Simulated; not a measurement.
**Be2Si: a listed cell, distorted in several ways**

A set of self-consistent runs on Be2Si under moves of single atoms, further strains and shifts, swapped elements, to map its energy surface near the listed cell.

Computed with an electronic-structure code (DFT PBEsol, scalar-relativistic, plane waves, PAW, unless a step's input says otherwise).

### Step 1. The starting structure

The structure is cubic, space group Fm-3m (No. 225). Conventional cell: a = 5.280 Å, b = 5.280 Å, c = 5.280 Å, α = 90.00°, β = 90.00°, γ = 90.00°. Around Be (site symmetry -43m) lie 4 Si at 2.29 Å. Si (site symmetry m-3m) has 8 Be at 2.29 Å as nearest neighbours.

As a file:

```
Be Si
1.0
     0.00000    2.64000    2.64000
     2.64000    0.00000    2.64000
     2.64000    2.64000    0.00000
Be Si
2 1
Direct
  0.75000 0.75000 0.75000
  0.25000 0.25000 0.25000
  0.00000 0.00000 0.00000
```

The structure comes from the Materials Project (structure only).

### Step 2. A change within the space group

The change: strain xx, yy, zz, yz, xz, xy = -1.9, -1.9, -1.9, +0.0, +0.0, +0.0 %.

Contents of input.yaml:

```yaml
crystal:
  lattice:
    - [0.0, 2.5900512, 2.5900512]
    - [2.5900512, 0.0, 2.5900512]
    - [2.5900512, 2.5900512, 0.0]
  atoms:
    - { symbol: Be, position: [0.75, 0.75, 0.75] }
    - { symbol: Be, position: [0.25, 0.25, 0.25] }
    - { symbol: Si, position: [0.0, 0.0, 0.0] }
basis:
  ecutwfc: 420
kpoints:
  mp_grid: { grid: [14, 14, 14] }
hamiltonian:
  xc: pbesol
scf:
  occupations: { method: gaussian, width: 0.1 }
output:
  forces: true
  stress: true
  eigenvalues: true
  write_density: true
  write_potential: true
  elf: true
  volumetric_format: npy
```

Launch:

```
$ dft run input.yaml --threads 1 --pin off --max-ram 1331MiB --backend cpu --events-out ev --progress --plain --runs-dir out
```

Standard output, cut to the lines that bear on the results:

```text
Warning: RAYON_NUM_THREADS=1 ignored (pool sized by the plan → 1); use --threads N
[...]
Pseudopotentials: kind: paw
Pseudopotential: Be, paw, valence charge 2, recommended cutoff 420 eV (normal), Be.paw
Pseudopotential: Si, paw, valence charge 4, recommended cutoff 420 eV (normal), Si.paw
Functional definition: PBEsol
[...]
Crystal: 3 atoms, lattice volume = 34.750 Å³
Basis set: ecut = 420 eV, 645 PW (Γ), exchange–correlation on 50×50×50 points (8 copies of the dense FFT grid, shifted against one another)
Bands: 8, of which v1, the nominal top of the filled ones, is band 4 counted from 1 (3 counted from 0)
Symmetry: 48 space group operations
Space group: Fm-3m (ITA 225), of the structure as read, at distance tolerance 3.3e-5 Å
k-points: 104 of 2744
[...]
SCF iter   1: F=—  HF=-801.481383 eV  |F-HF|=—  |Δ(HF+E_count)|=         —  Δρ=2.05e-3  dr2=2.19e-3  ethr=1.77e-3  ⟨swp⟩=5.2  Hψ=6823  notcnv=0
[...]
SCF iter   6: F=-801.481857 eV  HF=-801.481857 eV  |F-HF|=1.66e-8  |Δ(HF+E_count)|=   2.53e-7  Δρ=6.47e-6  dr2=2.49e-8  ethr=1.25e-9  ⟨swp⟩=6.0  Hψ=4558  notcnv=0
[...]
SCF converged after 6 iterations
Free energy (F): -801.481857 eV
[...]
E sigma→0 (E₀):  -801.480503 eV
Entropy (-TS):   -0.002708 eV (-0.903 meV/atom)
Fermi energy:    7.969139 eV
[...]
--- Forces (eV/Å), atoms counted from 1 ---
  atom   1  Be     0.00000000    -0.00000000    -0.00000000
  atom   2  Be     0.00000000    -0.00000000    -0.00000000
  atom   3  Si    -0.00000000     0.00000000     0.00000000
[...]
--- Stress (GPa, compression-positive) ---
        5.061815      -0.000000      -0.000000
        0.000000       5.061815       0.000000
        0.000000      -0.000000       5.061815
  P = ⅓ Tr σ = 5.0618 GPa (50.618 kbar)
--- Band table (eV; the first three rows and the last of 104) ---
  k-point 0: bands = ["-4.5021", "8.2518", "8.2518", "8.2518", "8.8228", "8.8228", "8.8228", "14.4724"]
[...]
```

Wall time 2.7 s (1 thread of an Arm CPU, shared host); peak memory 0.31 GiB.

Axes a, b and c in the maps are those of this run's conventional cell (a, b, c = 5.180, 5.180, 5.180 Å).

Density in a lattice plane of the grid's cell (edges 5.18 and 5.18 Å, at 0.250 of the third edge), which holds Be.

Ten even steps from '0' (0.08 e/Å³) to '9' (0.24 e/Å³):
```
888999999988888999999988
889999999998889999999998
899998889999899998889999
899984348999899984348999
899962026999899962026999
899984348999899984348999
899998889999899998889999
889999999998889999999998
888999999988888999999988
888888888888888888888888
888999999988888999999988
889999999998889999999998
899998889999899998889999
899984348999899984348999
899962026999899962026999
899984348999899984348999
899998889999899998889999
889999999998889999999998
888999999988888999999988
888888888888888888888888
```
Columns run along the first of these edges and rows up along the second, over one cell in 24 and 20 even steps from the bottom left corner. Atoms in the plane (fractional): Be at (0.25, 0.75), Be at (0.75, 0.25), Be at (0.25, 0.25), Be at (0.75, 0.75).

ELF in the same plane.

Ten even steps from ' ' (0.00) to '@' (0.60):
```
@@@@@@@@@@@@@@@@@@@@@@@@@@@@@@@@@@@@@@@@@@@@@@@@
@@@@@@@@%%##**##%%@@@@@@@@@@@@@@%%##**##%%@@@@@@
@@@@@@%%++--::--++%%@@@@@@@@@@%%++--::--++%%@@@@
@@@@%%++::      ::++%%@@@@@@%%++::      ::++%%@@
@@@@%%==..      ..==%%@@@@@@%%==..      ..==%%@@
@@@@%%++::      ::++%%@@@@@@%%++::      ::++%%@@
@@@@@@%%++--::--++%%@@@@@@@@@@%%++--::--++%%@@@@
@@@@@@@@%%##**##%%@@@@@@@@@@@@@@%%##**##%%@@@@@@
@@@@@@@@@@@@@@@@@@@@@@@@@@@@@@@@@@@@@@@@@@@@@@@@
@@@@@@@@@@@@@@@@@@@@@@@@@@@@@@@@@@@@@@@@@@@@@@@@
@@@@@@@@@@@@@@@@@@@@@@@@@@@@@@@@@@@@@@@@@@@@@@@@
@@@@@@@@%%##**##%%@@@@@@@@@@@@@@%%##**##%%@@@@@@
@@@@@@%%++--::--++%%@@@@@@@@@@%%++--::--++%%@@@@
@@@@%%++::      ::++%%@@@@@@%%++::      ::++%%@@
@@@@%%==..      ..==%%@@@@@@%%==..      ..==%%@@
@@@@%%++::      ::++%%@@@@@@%%++::      ::++%%@@
@@@@@@%%++--::--++%%@@@@@@@@@@%%++--::--++%%@@@@
@@@@@@@@%%##**##%%@@@@@@@@@@@@@@%%##**##%%@@@@@@
@@@@@@@@@@@@@@@@@@@@@@@@@@@@@@@@@@@@@@@@@@@@@@@@
@@@@@@@@@@@@@@@@@@@@@@@@@@@@@@@@@@@@@@@@@@@@@@@@
```
Columns run along the first of these edges and rows up along the second, over one cell in 24 and 20 even steps from the bottom left corner. Atoms in the plane (fractional): Be at (0.25, 0.75), Be at (0.75, 0.25), Be at (0.25, 0.25), Be at (0.75, 0.75).

Both are smooth fields of the valence electrons: close to the nuclei they are not physical.

Outside the cores ELF peaks at 0.83 on the Si–Be line, 1.0 Å from Si.

### Step 3. Changed: scf.algorithm direct_min

Changes to input.yaml since step 2:

```diff
@@ -17,9 +17,6 @@
   occupations: { method: gaussian, width: 0.1 }
+  algorithm: direct_min
 output:
   forces: true
+  eigenvalues: true
   stress: true
-  eigenvalues: true
-  write_density: true
-  write_potential: true
-  elf: true
-  volumetric_format: npy
```

Launch:

```
$ dft run input.yaml --threads 1 --pin off --max-ram 1331MiB --backend cpu --events-out ev --progress --plain --runs-dir out
```

Standard output, cut to the lines that bear on the results:

```text
Warning: RAYON_NUM_THREADS=1 ignored (pool sized by the plan → 1); use --threads N
[...]
[... 4 set-up lines as earlier in the session ...]
[...]
Crystal: 3 atoms, lattice volume = 34.750 Å³
Basis set: ecut = 420 eV, 645 PW (Γ), exchange–correlation on 50×50×50 points (8 copies of the dense FFT grid, shifted against one another)
Bands: 8, of which v1, the nominal top of the filled ones, is band 4 counted from 1 (3 counted from 0)
[... 2 set-up lines as earlier in the session ...]
k-points: 104 of 2744
[...]
SCF iter   1: F=—  HF=-801.481413 eV  |F-HF|=—  |Δ(HF+E_count)|=         —  Δρ=2.05e-3  dr2=2.22e-3  ethr=1.77e-3  ⟨swp⟩=8.7  Hψ=4843  notcnv=2
[...]
SCF converged after 4 iterations
Stability not checked: this state was not tested for a lower state beside it, because a direct minimisation reached the state, and no test of it is asked (direct_minimisation; see scf.lower_state_search)
Free energy (F): -801.481857 eV
[...]
E sigma→0 (E₀):  -801.480503 eV
Entropy (-TS):   -0.002707 eV (-0.902 meV/atom)
Fermi energy:    7.969121 eV
[...]
--- Forces (eV/Å), atoms counted from 1 ---
  atom   1  Be    -0.00000000     0.00000000     0.00000000
  atom   2  Be    -0.00000000     0.00000000     0.00000000
  atom   3  Si    -0.00000000     0.00000000     0.00000000
[...]
--- Stress (GPa, compression-positive) ---
        5.062069      -0.000000       0.000000
        0.000000       5.062069      -0.000000
        0.000000      -0.000000       5.062069
  P = ⅓ Tr σ = 5.0621 GPa (50.621 kbar)
--- Band table (eV; the first three rows and the last of 104) ---
  k-point 0: bands = ["-4.5022", "8.2518", "8.2518", "8.2518", "8.8227", "8.8227", "8.8227", "14.4723"]
[...]
```

Run time: 4 s. Hardware: 1 thread of an Arm CPU, shared host; peak memory 0.32 GiB.

```csv
run,ending,energy change,pressure (GPa),gap (eV),force (eV/Å),cycles,time
step 2,converged,0,5.1,0.00,0.00,6,2.7 s
variant,converged,0.0 meV/atom,5.1,0.00,0.00,4,4 s
```

With the changed solver the energy agrees within 0.5 meV/atom.

### Step 4. A change within a subgroup

What differs from the listed cell: strain xx, yy, zz, yz, xz, xy = +1.2, +1.2, +1.2, -6.0, +6.0, -6.0 %; atoms moved by 0.03 Å root mean square, at most 0.04 Å.

Contents of input.yaml:

```yaml
crystal:
  lattice:
    - [0.0, 2.5139928, 2.5139928]
    - [2.8307928, -0.3168, 2.8307928]
    - [2.5139928, 2.5139928, 0.0]
  atoms:
    - { symbol: Be, position: [0.7540176522, 0.7379470435, 0.7540176522] }
    - { symbol: Be, position: [0.2459823478, 0.2620529565, 0.2459823478] }
    - { symbol: Si, position: [0.0, 0.0, 0.0] }
basis:
  ecutwfc: 420
kpoints:
  mp_grid: { grid: [12, 12, 12] }
hamiltonian:
  xc: pbesol
scf:
  occupations: { method: gaussian, width: 0.1 }
output:
  forces: true
  stress: true
  eigenvalues: true
```

Launch:

```
$ dft run input.yaml --threads 1 --pin off --max-ram 1331MiB --backend cpu --events-out ev --progress --plain --runs-dir out
```

Standard output, cut to the lines that bear on the results:

```text
Warning: RAYON_NUM_THREADS=1 ignored (pool sized by the plan → 1); use --threads N
[...]
[... 4 set-up lines as earlier in the session ...]
[...]
Crystal: 3 atoms, lattice volume = 37.784 Å³
Basis set: ecut = 420 eV, 719 PW (Γ), exchange–correlation on 48×54×48 points (8 copies of the dense FFT grid, shifted against one another)
Bands: 8, of which v1, the nominal top of the filled ones, is band 4 counted from 1 (3 counted from 0)
Symmetry: 12 space group operations
Space group: R-3m (ITA 166), of the structure as read, at distance tolerance 3.4e-5 Å
k-points: 189 of 1728
[...]
SCF iter   1: F=—  HF=-801.102278 eV  |F-HF|=—  |Δ(HF+E_count)|=         —  Δρ=2.88e-3  dr2=4.14e-3  ethr=1.77e-3  ⟨swp⟩=5.4  Hψ=12501  notcnv=0
[...]
SCF iter   6: F=-801.101944 eV  HF=-801.101944 eV  |F-HF|=4.83e-9  |Δ(HF+E_count)|=   2.02e-8  Δρ=3.60e-6  dr2=7.73e-9  ethr=8.90e-10  ⟨swp⟩=2.5  Hψ=5392  notcnv=0
[...]
SCF converged after 6 iterations
Free energy (F): -801.101944 eV
[...]
E sigma→0 (E₀):  -801.100453 eV
Entropy (-TS):   -0.002983 eV (-0.994 meV/atom)
Fermi energy:    6.780334 eV
[...]
--- Forces (eV/Å), atoms counted from 1 ---
  atom   1  Be    -0.18498935     0.18498935    -0.18498935
  atom   2  Be     0.18498935    -0.18498935     0.18498935
  atom   3  Si     0.00000000     0.00000000     0.00000000
[...]
--- Stress (GPa, compression-positive) ---
       -1.477959       8.948033      -8.948033
        8.948033      -1.477959       8.948033
       -8.948033       8.948033      -1.477959
  P = ⅓ Tr σ = -1.4780 GPa (-14.780 kbar)
--- Band table (eV; the first three rows and the last of 189) ---
  k-point 0: bands = ["-4.8296", "5.8777", "6.4544", "8.3197", "8.3197", "8.3612", "8.3612", "13.4254"]
[...]
```

It took 3.7 s on 1 thread of an Arm CPU, shared host; peak memory 0.33 GiB.

Sizes of the forces (eV/Å): Be1 0.32, Be2 0.32, Si3 0.00.

### Step 5. A change within a subgroup

Against the listed cell: strain xx, yy, zz, yz, xz, xy = -0.9, -0.9, -6.9, +0.0, +0.0, +0.0 %.

Contents of input.yaml:

```yaml
crystal:
  lattice:
    - [0.0, 2.617164, 2.458764]
    - [2.617164, 0.0, 2.458764]
    - [2.617164, 2.617164, 0.0]
  atoms:
    - { symbol: Be, position: [0.75, 0.75, 0.75] }
    - { symbol: Be, position: [0.25, 0.25, 0.25] }
    - { symbol: Si, position: [0.0, 0.0, 0.0] }
basis:
  ecutwfc: 420
kpoints:
  mp_grid: { grid: [12, 12, 12] }
hamiltonian:
  xc: pbesol
scf:
  occupations: { method: gaussian, width: 0.1 }
output:
  forces: true
  stress: true
  eigenvalues: true
```

Launch:

```
$ dft run input.yaml --threads 1 --pin off --max-ram 1331MiB --backend cpu --events-out ev --progress --plain --runs-dir out
```

Standard output, cut to the lines that bear on the results:

```text
Warning: RAYON_NUM_THREADS=1 ignored (pool sized by the plan → 1); use --threads N
[...]
[... 4 set-up lines as earlier in the session ...]
[...]
Crystal: 3 atoms, lattice volume = 33.683 Å³
Basis set: ecut = 420 eV, 637 PW (Γ), exchange–correlation on 50×50×50 points (8 copies of the dense FFT grid, shifted against one another)
Bands: 8, of which v1, the nominal top of the filled ones, is band 4 counted from 1 (3 counted from 0)
Symmetry: 16 space group operations
Space group: I4/mmm (ITA 139), of the structure as read, at distance tolerance 3.2e-5 Å
k-points: 163 of 1728
[...]
SCF iter   1: F=—  HF=-801.423377 eV  |F-HF|=—  |Δ(HF+E_count)|=         —  Δρ=2.19e-3  dr2=2.31e-3  ethr=1.77e-3  ⟨swp⟩=5.1  Hψ=10665  notcnv=0
[...]
SCF iter   6: F=-801.423710 eV  HF=-801.423710 eV  |F-HF|=7.53e-9  |Δ(HF+E_count)|=   1.02e-7  Δρ=4.60e-6  dr2=1.16e-8  ethr=1.25e-9  ⟨swp⟩=4.7  Hψ=4523  notcnv=0
[...]
SCF converged after 6 iterations
Free energy (F): -801.423710 eV
[...]
E sigma→0 (E₀):  -801.422705 eV
Entropy (-TS):   -0.002010 eV (-0.670 meV/atom)
Fermi energy:    8.177722 eV
[...]
--- Forces (eV/Å), atoms counted from 1 ---
  atom   1  Be     0.00000000    -0.00000000     0.00000000
  atom   2  Be     0.00000000    -0.00000000     0.00000000
  atom   3  Si    -0.00000000     0.00000000     0.00000000
[...]
--- Stress (GPa, compression-positive) ---
        7.719783       0.000000       0.000000
        0.000000       7.719783       0.000000
        0.000000       0.000000      11.025338
  P = ⅓ Tr σ = 8.8216 GPa (88.216 kbar)
--- Band table (eV; the first three rows and the last of 163) ---
  k-point 0: bands = ["-4.3866", "8.2825", "8.6977", "8.6977", "9.0061", "9.0061", "9.5224", "15.0839"]
[...]
```

Run time: 2.9 s. Hardware: 1 thread of an Arm CPU, shared host; peak memory 0.32 GiB.

(Part 1 of 2 ends here.)
